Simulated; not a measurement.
**Te3Pt2: relaxation and set-up runs**

The task: find the equilibrium structure of Te3Pt2, then run the references that a scan would need.

Program: an electronic-structure code. Level of theory: DFT PBEsol, scalar-relativistic, plane waves, PAW. These are calculated values, not measurements.

## 1. The system as given

It takes space group R-3m (No. 166, trigonal). Conventional cell: a = 4.003 Å, b = 4.003 Å, c = 50.890 Å, α = 90.00°, β = 90.00°, γ = 120.00°. Around Te (site symmetry 3m) lie 3 Pt at 2.72 Å. Around Te (site symmetry 3m) lie 3 Pt at 2.62 Å. Pt (site symmetry 3m) is surrounded by 3 Pt at 2.70 Å and 3 Te at 2.72 Å. Pt (site symmetry 3m) is surrounded by 6 Te at 2.62 to 2.72 Å.

As a file:

```xyz
10
Lattice="2.0015 1.1556 16.9633 -2.0015 1.1556 16.9633 0.0000 -2.3111 16.9633" Properties=species:S:1:pos:R:3 pbc="T T T"
Te    0.0000    0.0000    7.3790
Te    0.0000    0.0000   43.5109
Te    0.0000    0.0000    2.1374
Te    0.0000    0.0000   48.7526
Te    0.0000    0.0000   12.2645
Te    0.0000    0.0000   38.6255
Pt    0.0000    0.0000   17.6588
Pt    0.0000    0.0000   33.2312
Pt    0.0000    0.0000   22.9005
Pt    0.0000    0.0000   27.9895
```

Source of the structure: the Crystallography Open Database.

## 2. Probe: one point at the start

input.yaml

```yaml
crystal:
  lattice:
    - [2.0015000668, 1.1555666024, 16.96333]
    - [-2.0015000668, 1.1555666024, 16.96333]
    - [0.0, -2.3111332047, 16.96333]
  atoms:
    - { symbol: Te, position: [0.145, 0.145, 0.145] }
    - { symbol: Te, position: [0.855, 0.855, 0.855] }
    - { symbol: Te, position: [0.042, 0.042, 0.042] }
    - { symbol: Te, position: [0.958, 0.958, 0.958] }
    - { symbol: Te, position: [0.241, 0.241, 0.241] }
    - { symbol: Te, position: [0.759, 0.759, 0.759] }
    - { symbol: Pt, position: [0.347, 0.347, 0.347] }
    - { symbol: Pt, position: [0.653, 0.653, 0.653] }
    - { symbol: Pt, position: [0.45, 0.45, 0.45] }
    - { symbol: Pt, position: [0.55, 0.55, 0.55] }
basis:
  ecutwfc: 420
kpoints:
  mp_grid: { grid: [6, 6, 6] }
hamiltonian:
  xc: pbesol
  pseudopotentials: { kind: paw, paw: { folder: soft_1 } }
scf:
  occupations: { method: gaussian, width: 0.1 }
output:
  forces: true
  stress: true
  eigenvalues: true
```

On the command line:

```sh
dft run input.yaml --threads 4 --pin off --max-ram 8192MiB --backend cpu --events-out ev --progress --plain --runs-dir out
```

Output, cut to the lines that bear on the results:

```text
[...]
SCF converged after 11 iterations
Free energy (F): -90954.464641 eV
[...]
E sigma→0 (E₀):  -90954.456752 eV
Entropy (-TS):   -0.015777 eV (-1.578 meV/atom)
Fermi energy:    13.981111 eV
[...]
--- Forces (eV/Å), atoms counted from 1 ---
  atom   1  Te     0.00000000    -0.00000000    -0.77011091
  atom   2  Te     0.00000000     0.00000000     0.77011091
  atom   3  Te     0.00000000    -0.00000000    -1.55559084
  atom   4  Te     0.00000000     0.00000000     1.55559084
  atom   5  Te     0.00000000     0.00000000     1.03326900
  atom   6  Te     0.00000000    -0.00000000    -1.03326900
  atom   7  Pt    -0.00000000     0.00000000     0.96327045
  atom   8  Pt     0.00000000    -0.00000000    -0.96327045
[...]
--- Stress (GPa, compression-positive) ---
       -0.913560       0.000000       0.000000
        0.000000      -0.913560      -0.000000
        0.000000      -0.000000      -1.601564
  P = ⅓ Tr σ = -1.1429 GPa (-11.429 kbar)
--- Band table (eV; the first three rows and the last of 32) ---
[...]
```

Wall time 9.2 s (4 threads of Arm Neoverse V2, shared host); peak memory 1 GiB.

From the probe: pressure -1.1 GPa, largest force 1.56 eV/Å, gap on this mesh none (metal). Stress or forces are large, so a loose relaxation on a coarse mesh comes first.

## 3. Coarse relaxation

input.yaml: that of step 2 with these lines changed.

```diff
@@ -29 +29,6 @@
   eigenvalues: true
+relax:
+  adjacent_minimum: "off"
+  f_tol: 0.05
+  max_steps: 80
+  cell: { stress_tol: 0.5 }
```

On the command line:

```sh
dft run input.yaml --threads 4 --pin off --max-ram 8192MiB --backend cpu --events-out ev --progress --plain --runs-dir out
```

Output:

```text
Warning: <dir> the record states the generating functional pbe (its physics header spells it `PBE`), which answers neither for hamiltonian.xc's functional nor for the pbesol family's — results may be inconsistent (PPs are generated against a specific XC)
Warning: <dir> the record states the generating functional pbe (its physics header spells it `PBE`), which answers neither for hamiltonian.xc's functional nor for the pbesol family's — results may be inconsistent (PPs are generated against a specific XC)
Warning: RAYON_NUM_THREADS=4 ignored (pool sized by the plan → 4); use --threads N
basis.fft_grid_basis auto: the FFT boxes are laid along the combinations [[1, 0, -1], [0, 1, -1], [0, 0, 1]] of the cell's own vectors, 4.003, 4.003 and 17.120 Å long. The dense box has 27×27×120 points. Along the cell's own vectors, as sized, it would have 120×120×120, 19.75 times as many. Of the 12 symmetry operations that the crystal satisfies within crystal.symmetry.tolerance (time reversal apart; of a slab, those that keep its plane) the dense box along the cell's own vectors carries 12, and the one as laid loses 8 of those. basis.fft_grid_basis: typed keeps the cell's own vectors: state it where this run's energies or levels are differenced outside the engine with another run's, or held beside a run that keeps those vectors.
Engine: dft, aarch64-unknown-linux-gnu
Pseudopotentials: kind: paw
Pseudopotential: Te, paw, valence charge 16, recommended cutoff 420 eV (normal), <dir>
Pseudopotential: Pt, paw, valence charge 18, recommended cutoff 420 eV (normal), <dir>
Functional definition: PBEsol
  exchange = pbesol_x
  correlation = pbesol_c
Crystal: 10 atoms, lattice volume = 235.404 Å³
Basis set: ecut = 420 eV, 4641 PW (Γ), FFT grids on a1−a3, a2−a3, a3, exchange–correlation on 54×54×240 points (8 copies of the dense FFT grid, shifted against one another)
Bands: 101, of which v1, the nominal top of the filled ones, is band 84 counted from 1 (83 counted from 0)
Symmetry: 12 space group operations
Space group: R-3m (ITA 166), of the structure as read, at distance tolerance 6.2e-5 Å
k-points: 32 of 216
Non-local potential: Te, projectors of the file, l = 0: 2, l = 1: 2, l = 2: 2, l = 3: 1
Non-local potential: Pt, projectors of the file, l = 0: 3, l = 1: 2, l = 2: 2, l = 3: 1
PAW form: soft (Blöchl's): semilocal exchange-correlation on the pseudo side does not see the compensation charge
PAW frozen core: Te, regenerated for the run's functional, and the local potential with it (the file was generated under x = pbe(κ = 0.804, μ = 0.2195149727645171), c = pbe(β = 0.06672455060314922))
PAW frozen core: Pt, regenerated for the run's functional, and the local potential with it (the file was generated under x = pbe(κ = 0.804, μ = 0.2195149727645171), c = pbe(β = 0.06672455060314922))
PAW one-centre angular grid: Te, 590 points (default); XC on 64 Gauss nodes
PAW one-centre angular grid: Pt, 590 points (default); XC on 64 Gauss nodes
Initial density: superposition of atomic densities (chi_scale 0.1, normalization cell, long waves kept (reshape's long-wave potential 0.79 eV rms))
Initial wavefunctions: pseudopotential atomic-orbital guess
Functional: x = pbesol(κ = 0.804, μ = 0.12345679012345678), c = pbesol(β = 0.046)
SCF iter   1: F=—  HF=-90959.409419 eV  |F-HF|=—  |Δ(HF+E_count)|=         —  Δρ=8.83e-2  dr2=9.57e1  ethr=3.10e-3  ⟨swp⟩=7.3  Hψ=13427  notcnv=0  defer=67
preconditioner: auto → Kerker (q_TF=auto, 2.579 Å⁻¹)  [metal: Δε(μ)=0.024 eV  Ē_g=8.464 eV  σ=0.100 eV  W_gap=0.14  n_scr=72 (ndim 8)  ℏωp=21.1 eV  f_vac=0.004  D(μ)=9.83/eV (n_scr^D=80)]
SCF iter   2: F=—  HF=-90956.085535 eV  |F-HF|=—  |Δ(HF+E_count)|=    3.32e0  Δρ=4.68e-2  dr2=3.97e1  ethr=3.10e-3  ⟨swp⟩=2.4  Hψ=4796  notcnv=0  defer=290
SCF iter   3: F=—  HF=-90954.672791 eV  |F-HF|=—  |Δ(HF+E_count)|=    1.41e0  Δρ=1.05e-2  dr2=6.02e0  ethr=3.10e-3  ⟨swp⟩=2.6  Hψ=4132  notcnv=0  defer=290
SCF iter   4: F=—  HF=-90954.497023 eV  |F-HF|=—  |Δ(HF+E_count)|=   1.76e-1  Δρ=3.98e-3  dr2=6.33e-1  ethr=3.10e-3  ⟨swp⟩=1.4  Hψ=3774  notcnv=0  defer=284
SCF iter   5: F=—  HF=-90954.470641 eV  |F-HF|=—  |Δ(HF+E_count)|=   2.64e-2  Δρ=1.50e-3  dr2=1.20e-1  ethr=3.77e-4  ⟨swp⟩=1.0  Hψ=2906  notcnv=0  defer=303
SCF iter   6: F=—  HF=-90954.464951 eV  |F-HF|=—  |Δ(HF+E_count)|=   5.69e-3  Δρ=5.20e-4  dr2=5.57e-3  ethr=7.13e-5  ⟨swp⟩=1.2  Hψ=2912  notcnv=0  defer=303
SCF iter   7: F=—  HF=-90954.464625 eV  |F-HF|=—  |Δ(HF+E_count)|=   3.26e-4  Δρ=2.23e-4  dr2=2.40e-4  ethr=3.32e-6  ⟨swp⟩=1.9  Hψ=4135  notcnv=0  defer=305
SCF iter   8: F=—  HF=-90954.464589 eV  |F-HF|=—  |Δ(HF+E_count)|=   3.63e-5  Δρ=6.94e-5  dr2=2.76e-5  ethr=1.43e-7  ⟨swp⟩=2.0  Hψ=5048  notcnv=0  defer=305
SCF iter   9: F=—  HF=-90954.464641 eV  |F-HF|=—  |Δ(HF+E_count)|=   5.20e-5  Δρ=2.38e-5  dr2=3.63e-6  ethr=1.64e-8  ⟨swp⟩=2.6  Hψ=4820  notcnv=0  defer=313
SCF iter  10: F=—  HF=-90954.464641 eV  |F-HF|=—  |Δ(HF+E_count)|=   1.24e-8  Δρ=7.67e-6  dr2=3.01e-7  ethr=2.16e-9  ⟨swp⟩=2.1  Hψ=3663  notcnv=0  defer=313
SCF iter  11: F=-90954.464641 eV  HF=-90954.464641 eV  |F-HF|=1.39e-8  |Δ(HF+E_count)|=   4.51e-9  Δρ=3.02e-6  dr2=3.90e-8  ethr=5.95e-11  ⟨swp⟩=13.6  Hψ=16740  notcnv=0
SCF 1 converged in 11 iterations: F = -90954.464641 eV  dr2 = 3.90e-8
relax step   1: F+E_penalty+E_count = -90954.46464076 eV  Δ(F+E_penalty+E_count) = +0.000e0 eV  max|allowed force component| = 1.556e0 eV/Å  Δτ_max = 0.0000 Å  P = -1.143 GPa  Ω = 235.404 Å³  (11 SCF iters, dr2 threshold 1.00e-7 eV, accepted)
[... from here on, the SCF cycles and remarks between the steps are left out ...]
relax step   2: F+E_penalty+E_count = -90955.02534316 eV  Δ(F+E_penalty+E_count) = -5.607e-1 eV  max|allowed force component| = 7.471e-1 eV/Å  Δτ_max = 0.1947 Å  P = +1.026 GPa  Ω = 233.366 Å³  energy of the carried Pulay correction = +6.296e-4 eV  (7 SCF iters, dr2 threshold 1.00e-6 eV, accepted)
relax step   3: F+E_penalty+E_count = -90955.07131663 eV  Δ(F+E_penalty+E_count) = -4.597e-2 eV  max|allowed force component| = 4.587e-1 eV/Å  Δτ_max = 0.1945 Å  P = -0.257 GPa  Ω = 238.316 Å³  energy of the carried Pulay correction = -8.908e-4 eV  (7 SCF iters, dr2 threshold 1.00e-6 eV, accepted)
relax step   4: F+E_penalty+E_count = -90955.09397868 eV  Δ(F+E_penalty+E_count) = -2.266e-2 eV  max|allowed force component| = 1.435e-1 eV/Å  Δτ_max = 0.0400 Å  P = +0.069 GPa  Ω = 234.862 Å³  energy of the carried Pulay correction = +1.669e-4 eV  (7 SCF iters, dr2 threshold 1.00e-6 eV, accepted)
relax step   5: F+E_penalty+E_count = -90955.10259305 eV  Δ(F+E_penalty+E_count) = -8.614e-3 eV  max|allowed force component| = 8.762e-2 eV/Å  Δτ_max = 0.0454 Å  P = -0.005 GPa  Ω = 235.390 Å³  energy of the carried Pulay correction = +4.089e-6 eV  (6 SCF iters, dr2 threshold 1.00e-6 eV, accepted)
relax step   6: F+E_penalty+E_count = -90955.10335736 eV  Δ(F+E_penalty+E_count) = -7.643e-4 eV  max|allowed force component| = 2.490e-3 eV/Å  Δτ_max = 0.0066 Å  P = +0.016 GPa  Ω = 235.484 Å³  energy of the carried Pulay correction = -2.485e-5 eV  (5 SCF iters, dr2 threshold 4.80e-7 eV, accepted)
relax step   7: F+E_penalty+E_count = -90955.10340114 eV  Δ(F+E_penalty+E_count) = -4.378e-5 eV  max|allowed force component| = 2.558e-3 eV/Å  Δτ_max = 0.0000 Å  P = +0.017 GPa  Ω = 235.484 Å³  stress off target by 2.67e-2 GPa  SCF on the basis re-selected at this cell (its energy is not comparable with the rows above)  (5 SCF iters)
basis re-selected at this cell: Δ(F+E_penalty+E_count) = -4.378e-5 eV, ΔP = +0.001 GPa vs the last step (what re-selecting the basis moved, of the pressure what is left beyond the Pulay correction that the steps carried, after the strain that the cell walked since its last selection, with what the two solves' SCF thresholds leave and, on support functions, any second-order correction that the steps lacked; it is no measure of the basis error at this ecutwfc). This SCF's stress stands 2.67e-2 GPa from its target on what of the cell is left free (relax.cell.stress_tol is 5.00e-1 GPa) and its largest allowed force component is 2.56e-3 eV/Å (relax.f_tol is 5.00e-2 eV/Å): within both
SCF converged after 5 iterations
Free energy (F): -90955.103401 eV
Harris-Foulkes:  -90955.103401 eV  (|F-HF|=1.16e-10)
Internal energy: -90955.095088 eV  (E = F + TS)
E sigma→0 (E₀):  -90955.099245 eV
Entropy (-TS):   -0.008313 eV (-0.831 meV/atom)
Fermi energy:    13.996482 eV
--- Per-component energies (eV) ---
  E_band       = -2325.558856
  E_kinetic    = 3430.722940
  E_local      = -18305.311459  (includes V_loc(G=0)·N_el)
  E_nonlocal   = 1233.749502
  E_hartree    = 8335.559503
  E_xc         = -1658.993112
  E_vxc        = -1702.706663  (∫ρ·V_xc dr)
  E_paw        = -64942.487457  (= ΣΔE_a)
  E_vpaw       = -3653.137467  (= ΣTr[D̂ρ^β])
  E_aug_tail   = 0.004936  (compensation charges beyond the density's cutoff)
  E_ewald      = -19051.736933
  E_core_change = 3.396992  (= ΣΔE_core)
  E_smearing   = -0.008313  (= −TS)
  E_closure    = 0.000000  (closes the sum)
  Σ components = -90955.103401   (vs F -90955.103401, Δ=0.00e0)
--- Forces (eV/Å), atoms counted from 1 ---
  atom   1  Te    -0.00000000    -0.00000000    -0.00101711
  atom   2  Te     0.00000000     0.00000000     0.00101711
  atom   3  Te     0.00000000     0.00000000     0.00010867
  atom   4  Te     0.00000000    -0.00000000    -0.00010867
  atom   5  Te     0.00000000     0.00000000     0.00009905
  atom   6  Te     0.00000000    -0.00000000    -0.00009905
  atom   7  Pt     0.00000000     0.00000000     0.00063980
  atom   8  Pt     0.00000000    -0.00000000    -0.00063980
  atom   9  Pt     0.00000000     0.00000000     0.00255781
  atom  10  Pt     0.00000000    -0.00000000    -0.00255781
  max |Σ_I F_I| component: 2.31e-18 eV/Å
--- Stress (GPa, compression-positive) ---
        0.026725       0.000000       0.000000
        0.000000       0.026725      -0.000000
        0.000000      -0.000000      -0.003316
  P = ⅓ Tr σ = 0.0167 GPa (0.167 kbar)
--- Band table (eV; the first three rows and the last of 32) ---
  k-point 0: bands = ["-85.1947", "-85.1947", "-84.4799", "-84.4587", "-39.3383", "-39.3383", "-39.3383", "-39.3383", "-39.2584", "-39.2584", "-38.7229", "-38.7229", "-38.5896", "-38.5896", "-38.5251", "-38.4311", "-23.4037", "-23.4037", "-23.3936", "-23.3899", "-23.3874", "-23.3874", "-23.3853", "-23.3853", "-23.3819", "-23.3819", "-23.3294", "-23.3294", "-23.3293", "-23.3293", "-23.3257", "-23.3257", "-23.3218", "-23.3218", "-23.3218", "-23.3218", "-23.2707", "-23.2707", "-23.2706", "-23.2706", "-23.2518", "-23.2518", "-23.2511", "-23.2511", "-23.2489", "-23.2454", "0.0901", "0.5009", "0.8970", "1.7095", "2.2281", "3.1409", "7.2214", "8.3538", "8.3538", "8.4016", "8.4016", "8.4917", "8.5406", "8.5406", "8.7115", "9.1182", "9.1182", "9.6509", "10.2606", "10.2606", "10.2782", "10.2782", "10.9747", "10.9747", "11.4612", "11.7845", "12.1085", "12.1085", "12.2910", "12.8379", "13.1381", "13.1381", "13.4838", "13.4838", "13.6237", "14.7069", "14.7069", "15.3768", "15.6065", "15.6065", "15.7858", "15.7858", "16.5448", "16.6162", "16.6162", "17.0092", "17.6342", "18.4654", "18.9253", "19.4331", "19.4331", "19.5320", "19.7779", "19.9615", "19.9615"]
[... 3 lines left out ...]
--- Relaxed structure (6 steps of the walk, 6 accepted, 1 SCFs on fresh bases) ---
  F+E_penalty+E_count = -90955.10340114 eV   max|allowed force component| = 2.558e-3 eV/Å   (the final SCF, on the basis selected at the relaxed cell)
  cell:  # Å, volume = 235.4843 Å³
    - [2.0040779571861145, 1.1570549480750254, 16.925523460601223]
    - [-2.0040779571861145, 1.1570549480750254, 16.925523460601223]
    - [-1.91954395818967e-33, -2.314109896100173, 16.925523460604634]
  atoms:
    - { symbol: Te, position: [0.14193042865128294, 0.14193042865128294, 0.14193042865128294] }
    - { symbol: Te, position: [0.8580695713487169, 0.8580695713487169, 0.8580695713487169] }
    - { symbol: Te, position: [0.03772511155861401, 0.03772511155861401, 0.03772511155861404] }
    - { symbol: Te, position: [0.962274888441386, 0.962274888441386, 0.962274888441386] }
    - { symbol: Te, position: [0.24492159658746365, 0.24492159658746365, 0.24492159658746365] }
    - { symbol: Te, position: [0.7550784034125364, 0.7550784034125364, 0.7550784034125365] }
    - { symbol: Pt, position: [0.3475061868719631, 0.3475061868719631, 0.3475061868719631] }
    - { symbol: Pt, position: [0.6524938131280369, 0.6524938131280369, 0.6524938131280369] }
    - { symbol: Pt, position: [0.4488251942555683, 0.4488251942555683, 0.4488251942555684] }
    - { symbol: Pt, position: [0.5511748057444316, 0.5511748057444316, 0.5511748057444316] }
```

It took 67 s on 4 threads of Arm Neoverse V2, shared host; peak memory 1.1 GiB.

Relaxation path:

```csv
step,energy from step 1 (eV/cell),largest force component (eV/Å),pressure (GPa),volume (Å³)
1,0.0000,1.5556,-1.14,235.40
2,-0.5607,0.7471,1.03,233.37
3,-0.6067,0.4587,-0.26,238.32
4,-0.6293,0.1435,0.07,234.86
5,-0.6380,0.0876,-0.01,235.39
6,-0.6387,0.0025,0.02,235.48
7,-0.6388,0.0026,0.02,235.48
```

Step 1 is the start. Step 7 repeats the geometry before it on a plane-wave basis chosen anew for that cell, so its energy need not be comparable with the rows above.

Lengths and angles in the start's conventional setting:

|  | before | after | change |
| --- | --- | --- | --- |
| a (Å) | 4.003 | 4.008 | +0.1 % |
| b (Å) | 4.003 | 4.008 | +0.1 % |
| c (Å) | 50.890 | 50.777 | -0.2 % |
| volume (Å³/atom) | 23.54 | 23.55 | 0.0 % |
| shortest distance (Å) | 2.622 | 2.605 | -0.7 % |
| space group (0.01 Å) | R-3m | R-3m | same |

Forces and stress were held to the start's 12 operations: a distortion of lower symmetry was not tested.

(Continued in part 2 of 3.)
